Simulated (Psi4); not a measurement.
# C2H5Br (bromoethane) at CAM-B3LYP/6-31G(d) (spherical functions)

Aim: the vertical ionisation energy of C2H5Br (bromoethane) at CAM-B3LYP/6-31G* (spherical functions), from 2 runs. 

Program for the calculation: Psi4 1.11.

1 further run of the same task is left out (set aside as unsound or not needed).

**The experiment to reproduce.**

From NIST CCCBDB, for the gas: dipole moment 2.03 D.

The results are compared with them further down.

**1. The molecule**

C2H5Br has 8 atoms, charge 0, and is taken as a singlet. As SMILES, `CCBr`. The shape is that of a PBE0-D4/def2-TZVP optimisation.

Bond lengths: C1–C2 1.506 Å, C2–Br3 1.950 Å, C1–H4 1.095 Å, C1–H5 1.091 Å, C1–H6 1.091 Å, C2–H7 1.088 Å, C2–H8 1.088 Å. Some angles: C1–C2–Br3 111.6°, C1–C2–H7 112.5°, C1–C2–H8 112.5°, Br3–C2–H7 105.3°, Br3–C2–H8 105.3°, C2–C1–H4 109.4°, C2–C1–H5 111.3°, C2–C1–H6 111.3°, H7–C2–H8 109.2°, H4–C1–H5 108.3°.

**2. Energy and forces at CAM-B3LYP/6-31G(d) (spherical functions)**

The input, c2h5br.xyz:

```xyz
8
C2H5Br
C     -0.429100     0.590100    -0.328800
C      0.243000    -0.639200     0.222500
Br     1.994500    -0.223400     0.972400
H     -1.406200     0.316400    -0.739300
H      0.162900     1.040400    -1.126700
H     -0.582800     1.339300     0.449000
H      0.428800    -1.390300    -0.542500
H     -0.318900    -1.090600     1.037600
```

The input, run.py:

```python
import psi4

psi4.set_memory(1600000000)
psi4.set_num_threads(1)
psi4.set_output_file('output.dat', False)

with open('c2h5br.xyz') as f:
    atoms = ''.join(f.readlines()[2:])
molecule = psi4.geometry('0 1\n' + atoms + 'symmetry c1\nno_reorient\nno_com')

options = {'basis': '6-31G*', 'puream': True, 'e_convergence': 1e-09, 'd_convergence': 1e-08, 'scf_type': 'pk', 'dft_radial_points': 99, 'dft_spherical_points': 590}
psi4.set_options(options)

result, w = psi4.gradient("cam-b3lyp", return_wfn=True)
print('gradient / Eh bohr^-1')
print(result.np.round(6))
print(f'energy = {w.energy():.10f} Eh')
```

On the command line:

```bash
$ python run.py
```

output.dat:

```text
Psi4 1.11 release

gradient() will perform analytic gradient computation.

   => Loading Basis Set <=

    Name: 6-31G*
    Role: ORBITAL
    Keyword: BASIS

         ---------------------------------------------------------
                                   SCF
                              RKS Reference
                        1 Threads,   1525 MiB Core
         ---------------------------------------------------------

  ==> Geometry <==

    Molecular point group: c1
    Full point group: C1

    Geometry (in Angstrom), charge = 0, multiplicity = 1:

       Center              X                  Y                   Z               Mass
    ------------   -----------------  -----------------  -----------------  -----------------
         C           -0.429100000000     0.590100000000    -0.328800000000    12.000000000000
         C            0.243000000000    -0.639200000000     0.222500000000    12.000000000000
         BR           1.994500000000    -0.223400000000     0.972400000000    78.918337600000
         H           -1.406200000000     0.316400000000    -0.739300000000     1.007825032230
         H            0.162900000000     1.040400000000    -1.126700000000     1.007825032230
         H           -0.582800000000     1.339300000000     0.449000000000     1.007825032230
         H            0.428800000000    -1.390300000000    -0.542500000000     1.007825032230
         H           -0.318900000000    -1.090600000000     1.037600000000     1.007825032230

  Running in c1 symmetry.

  Rotational constants: A =      0.99907  B =      0.04163  C =      0.04058 [cm^-1]
  Rotational constants: A =  29951.45943  B =   1248.17092  C =   1216.50272 [MHz]
  Nuclear repulsion =  164.590838582925386

  Charge       = 0
  Multiplicity = 1
  Electrons    = 52
  Nalpha       = 26
  Nbeta        = 26

  ==> Algorithm <==

  SCF Algorithm Type is PK.
  DIIS enabled.
  MOM disabled.
  Fractional occupation disabled.
  Guess Type is SAD.
  Energy threshold   = 1.00e-09
  Density threshold  = 1.00e-08
  Integral threshold = 1.00e-12

  ==> Primary Basis <==

  Basis Set: 6-31G*
    Blend: 6-31G*
    Number of shells: 34
    Number of basis functions: 70
    Number of Cartesian functions: 75
    Spherical Harmonics?: true
    Max angular momentum: 2

  ==> DFT Potential <==

   => LibXC <=

    Version 7.1.2

   => Composite Functional: CAM-B3LYP <=

    CAM-B3LYP Hyb-GGA Exchange-Correlation Functional

    Deriv               =              1
    GGA                 =           TRUE
    Meta                =          FALSE

    Exchange Hybrid     =           TRUE
    MP2 Hybrid          =          FALSE

   => Exchange Functionals <=

    0.3500         Becke 88 [omega = 0.3300]
    0.4600   Short-range recipe for B88 functional - erf [omega = 0.3300]

   => Exact (HF) Exchange <=

    0.4600            HF,LR [omega = 0.3300]
    0.1900               HF

   => Correlation Functionals <=

    0.1900   Vosko, Wilk & Nusair (VWN5)
    0.8100   Lee, Yang & Parr

   => LibXC Density Thresholds  <==

    XC_HYB_GGA_XC_CAM_B3LYP:  1.00E-14

   => Molecular Quadrature <=

    Radial Scheme          =       TREUTLER
    Pruning Scheme         =           NONE
    Nuclear Scheme         =       TREUTLER

    Blocking Scheme        =         OCTREE
    BS radius alpha        =              1
    Pruning alpha          =              1
    Radial Points          =             99
    Spherical Points       =            590
    Total Points           =         439425
    Total Blocks           =           3129
    Max Points             =            256
    Max Functions          =             69
    Weights Tolerance      =       1.00E-15

  ==> Integral Setup <==

  Using in-core PK algorithm.
   Calculation information:
      Number of atoms:                   8
      Number of AO shells:              34
      Number of primitives:             93
      Number of atomic orbitals:        75
      Number of basis functions:        70

      Integral cutoff                 1.00e-12
      Number of threads:                 1

  Performing in-core PK
  Using 9266565 doubles for integral storage.
  We computed 165187 shell quartets total.
  Whereas there are 177310 unique shell quartets.

  Computing range-separated integrals for PK
  We computed 165187 wK shell quartets total.
  Whereas there are 177310 wK unique shell quartets.

  ==> DiskJK: Disk-Based J/K Matrices <==

    J tasked:                  Yes
    K tasked:                  Yes
    wK tasked:                 Yes
    Omega:               3.300E-01
    Memory [MiB]:              465
    Schwarz Cutoff:          1E-12

  Cached 100.0% of DFT collocation blocks in 0.663 [GiB].

  Minimum eigenvalue in the overlap matrix is 8.6478616287E-03.
  Reciprocal condition number of the overlap matrix is 1.7244151078E-03.
    Using symmetric orthogonalization.

  ==> Pre-Iterations <==

  SCF Guess: Superposition of Atomic Densities via on-the-fly atomic UHF (no occupation information).

   -------------------------
    Irrep   Nso     Nmo
   -------------------------
     A         70      70
   -------------------------
    Total      70      70
   -------------------------

  ==> Iterations <==

                        Total Energy        Delta E     RMS |[F,P]|

   @RKS iter SAD: -2651.20889098491580   -2.65121e+03   0.00000e+00
   @RKS iter   1: -2652.80196790930086   -1.59308e+00   2.05947e-02 DIIS/ADIIS
   @RKS iter   2: -2652.93881291747857   -1.36845e-01   1.63720e-02 DIIS/ADIIS
   @RKS iter   3: -2653.14381201707829   -2.04999e-01   5.62249e-04 DIIS/ADIIS
   @RKS iter   4: -2653.14431023233192   -4.98215e-04   1.22283e-04 DIIS/ADIIS
   @RKS iter   5: -2653.14434941599256   -3.91837e-05   2.57138e-05 DIIS
   @RKS iter   6: -2653.14435099158254   -1.57559e-06   1.29653e-05 DIIS
   @RKS iter   7: -2653.14435141647073   -4.24888e-07   1.59509e-06 DIIS
   @RKS iter   8: -2653.14435142283992   -6.36919e-09   5.78204e-07 DIIS
   @RKS iter   9: -2653.14435142372531   -8.85393e-10   8.21685e-08 DIIS
   @RKS iter  10: -2653.14435142376260   -3.72893e-11   1.45000e-08 DIIS
   @RKS iter  11: -2653.14435142376578   -3.18323e-12   5.29905e-09 DIIS
  Energy and wave function converged.

  ==> Post-Iterations <==

   Electrons on quadrature grid:
      Ntotal   =   51.9999976786 ; deviation = -2.321e-06

    Orbital Energies [Eh]
    ---------------------

    Doubly Occupied:

       1A   -482.867308     2A    -62.556904     3A    -56.378082
       4A    -56.374469     5A    -56.374458     6A    -10.310236
       7A    -10.257870     8A     -8.764917     9A     -6.596408
      10A     -6.583754    11A     -6.583682    12A     -2.692261
      13A     -2.688653    14A     -2.688593    15A     -2.678635
      16A     -2.678635    17A     -0.905153    18A     -0.810682
      19A     -0.695298    20A     -0.546350    21A     -0.513113
      22A     -0.471989    23A     -0.439732    24A     -0.412761
      25A     -0.334501    26A     -0.333416

    Virtual:

      27A      0.056762    28A      0.144814    29A      0.185650
      30A      0.190973    31A      0.214568    32A      0.226701
      33A      0.261199    34A      0.335967    35A      0.397912
      36A      0.403878    37A      0.412542    38A      0.517687
      39A      0.549866    40A      0.606242    41A      0.619678
      42A      0.627706    43A      0.693424    44A      0.703135
      45A      0.757621    46A      0.868498    47A      0.887305
      48A      0.892297    49A      0.923579    50A      0.953479
      51A      1.015087    52A      1.020506    53A      1.028589
      54A      1.188429    55A      1.517966    56A      1.577524
      57A      1.634406    58A      1.982759    59A      2.021650
      60A      2.026961    61A      2.255205    62A      2.320810
      63A      2.379419    64A      2.404646    65A      2.651750
      66A      4.804539    67A      4.811597    68A      4.871571
      69A      4.874669    70A      5.040427

    Final Occupation by Irrep:
              A
    DOCC [    26 ]
    NA   [    26 ]
    NB   [    26 ]

  @RKS Final Energy: -2653.14435142376578

   => Energetics <=

    Nuclear Repulsion Energy =            164.5908385829253859
    One-Electron Energy =               -4014.8937749126116614
    Two-Electron Energy =                1277.7446562602115137
    DFT Exchange-Correlation Energy =     -80.5860713542912492
    Empirical Dispersion Energy =           0.0000000000000000
    VV10 Nonlocal Energy =                  0.0000000000000000
    Total Energy =                      -2653.1443514237657837

Computation Completed

Properties will be evaluated at   0.000000,   0.000000,   0.000000 [a0]

Properties computed using the SCF density matrix

 Multipole Moments:

 ------------------------------------------------------------------------------------
     Multipole            Electronic (a.u.)      Nuclear  (a.u.)        Total (a.u.)
 ------------------------------------------------------------------------------------

 L = 1.  Multiply by 2.5417464519 to convert [e a0] to [Debye]
 Dipole X            :       -127.3688514          126.5638403           -0.8050111
 Dipole Y            :         14.8068499          -14.9258128           -0.1189629
 Dipole Z            :        -61.7259054           61.3675331           -0.3583723
 Magnitude           :                                                    0.8891714

 ------------------------------------------------------------------------------------

	total time  =         14 seconds =       0.23 minutes

         ------------------------------------------------------------
                                   SCF GRAD
         ------------------------------------------------------------

  ==> Geometry <==

    Molecular point group: c1
    Full point group: C1

    Geometry (in Angstrom), charge = 0, multiplicity = 1:

       Center              X                  Y                   Z               Mass
    ------------   -----------------  -----------------  -----------------  -----------------
         C           -0.429100000000     0.590100000000    -0.328800000000    12.000000000000
         C            0.243000000000    -0.639200000000     0.222500000000    12.000000000000
         BR           1.994500000000    -0.223400000000     0.972400000000    78.918337600000
         H           -1.406200000000     0.316400000000    -0.739300000000     1.007825032230
         H            0.162900000000     1.040400000000    -1.126700000000     1.007825032230
         H           -0.582800000000     1.339300000000     0.449000000000     1.007825032230
         H            0.428800000000    -1.390300000000    -0.542500000000     1.007825032230
         H           -0.318900000000    -1.090600000000     1.037600000000     1.007825032230

  Nuclear repulsion =  164.590838582925386

  ==> Basis Set <==

  Basis Set: 6-31G*
    Blend: 6-31G*
    Number of shells: 34
    Number of basis functions: 70
    Number of Cartesian functions: 75
    Spherical Harmonics?: true
    Max angular momentum: 2

  ==> DirectJKGrad: Integral-Direct SCF Gradients <==

    Gradient:                    1
    J tasked:                  Yes
    K tasked:                  Yes
    wK tasked:                 Yes
    Omega:               3.300E-01
    Integrals threads:           1
    Schwarz Cutoff:          1E-12

  ==> DFT Potential <==

   => LibXC <=

    Version 7.1.2

   => Composite Functional: CAM-B3LYP <=

    CAM-B3LYP Hyb-GGA Exchange-Correlation Functional

    Deriv               =              1
    GGA                 =           TRUE
    Meta                =          FALSE

    Exchange Hybrid     =           TRUE
    MP2 Hybrid          =          FALSE

   => Exchange Functionals <=

    0.3500         Becke 88 [omega = 0.3300]
    0.4600   Short-range recipe for B88 functional - erf [omega = 0.3300]

   => Exact (HF) Exchange <=

    0.4600            HF,LR [omega = 0.3300]
    0.1900               HF

   => Correlation Functionals <=

    0.1900   Vosko, Wilk & Nusair (VWN5)
    0.8100   Lee, Yang & Parr

   => LibXC Density Thresholds  <==

    XC_HYB_GGA_XC_CAM_B3LYP:  1.00E-14

   => Molecular Quadrature <=

    Radial Scheme          =       TREUTLER
    Pruning Scheme         =           NONE
    Nuclear Scheme         =       TREUTLER

    Blocking Scheme        =         OCTREE
    BS radius alpha        =              1
    Pruning alpha          =              1
    Radial Points          =             99
    Spherical Points       =            590
    Total Points           =         439425
    Total Blocks           =           3129
    Max Points             =            256
    Max Functions          =             69
    Weights Tolerance      =       1.00E-15

  -Total Gradient:
     Atom            X                  Y                   Z
    ------   -----------------  -----------------  -----------------
       1        0.002280533399    -0.002343544409     0.001508691229
       2        0.000164684415     0.003801516625    -0.000623922385
       3       -0.004866054052    -0.001154053492    -0.002085770290
       4        0.000927072547     0.000104557770     0.000418102146
       5       -0.000580740529    -0.000643439506     0.000909604718
       6        0.000219056119    -0.000963492632    -0.000770098049
       7        0.000745510592     0.000674073385     0.000705292816
       8        0.001111780979     0.000524083561    -0.000060971175

	total time  =          7 seconds =       0.12 minutes
```

The script printed:

```text
gradient / Eh bohr^-1
[[ 2.281e-03 -2.344e-03  1.509e-03]
 [ 1.650e-04  3.802e-03 -6.240e-04]
 [-4.866e-03 -1.154e-03 -2.086e-03]
 [ 9.270e-04  1.050e-04  4.180e-04]
 [-5.810e-04 -6.430e-04  9.100e-04]
 [ 2.190e-04 -9.630e-04 -7.700e-04]
 [ 7.460e-04  6.740e-04  7.050e-04]
 [ 1.112e-03  5.240e-04 -6.100e-05]]
energy = -2653.1443514238 Eh
```

Wall time 23 s (1 thread of Intel Xeon Platinum 8488C (Sapphire Rapids), shared host); peak memory 1 GiB.

[end of part 1 of 2]
